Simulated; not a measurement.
Write the native input for the program that does the following.

| Property | Result |
| --- | --- |
| Task | band structure |
| Functional | PBEsol |
| Potentials or basis | all-electron LAPW, scalar-relativistic |
| Cutoff | 283 eV (chosen from the basis error) |
| Basis error allowed | 0.001 eV/atom |
| k mesh | 11 × 11 × 6 |
| Occupations | fermi-dirac, width 0.05 eV |
| Spin | no spin polarisation |

Crystal: IrRu.

```xyz
2
Lattice="2.7249 0.0000 0.0000 -1.3625 2.3598 0.0000 0.0000 0.0000 4.3307" Properties=species:S:1:pos:R:3 pbc="T T T"
Ir    0.0000    0.0000    2.1653
Ru    1.3625    0.7866    0.0000
```

The cell comes from a database or a generator and needn't be the stable form of this composition.

One way to write it, as run:

input.yaml

```yaml
crystal:
  lattice:
    - [2.724911084, 0.0, 0.0]
    - [-1.362455542, 2.3598422218, 0.0]
    - [0.0, 0.0, 4.3306976446]
  atoms:
    - { symbol: Ir, position: [0.0, 0.0, 0.5] }
    - { symbol: Ru, position: [0.6666666667, 0.3333333333, 0.0] }
kpoints:
  mp_grid: { grid: [11, 11, 6] }
  band_path:
    path:
      - [0.0, 0.0, 0.0]
      - [0.5, 0.0, 0.0]
      - [0.3333333333, 0.3333333333, 0.0]
      - [0.0, 0.0, 0.0]
      - [0.0, 0.0, 0.5]
      - [0.5, 0.0, 0.5]
      - [0.3333333333, 0.3333333333, 0.5]
      - [0.0, 0.0, 0.5]
    npoints: 10
scf:
  occupations: { method: fermi_dirac, width: 0.05 }
hamiltonian:
  xc: pbesol
  pseudopotentials: { kind: all_electron, lapw: { basis_error: 0.001 } }
output:
  forces: true
  stress: true
  eigenvalues: true
```

Potentials or basis: all-electron LAPW, scalar-relativistic.

Launch:

```bash
$ dft run input.yaml --threads 1 --pin off --max-ram 3072MiB --backend cpu --events-out ev --progress --plain --runs-dir out
```

Results of the run:

```json
{
 "Pressure": "-6.1 GPa",
 "Band gap along the path": "none (metal or under the smearing width)"
}
```

Caveat: spin-orbit coupling is left out, which moves the levels of the heavy elements.

Run time: 100 s on 1 thread of Intel(R) Xeon(R) Processor @ 2.50GHz (Skylake/Cascade Lake) (shared host), peak memory 0.42 GiB.
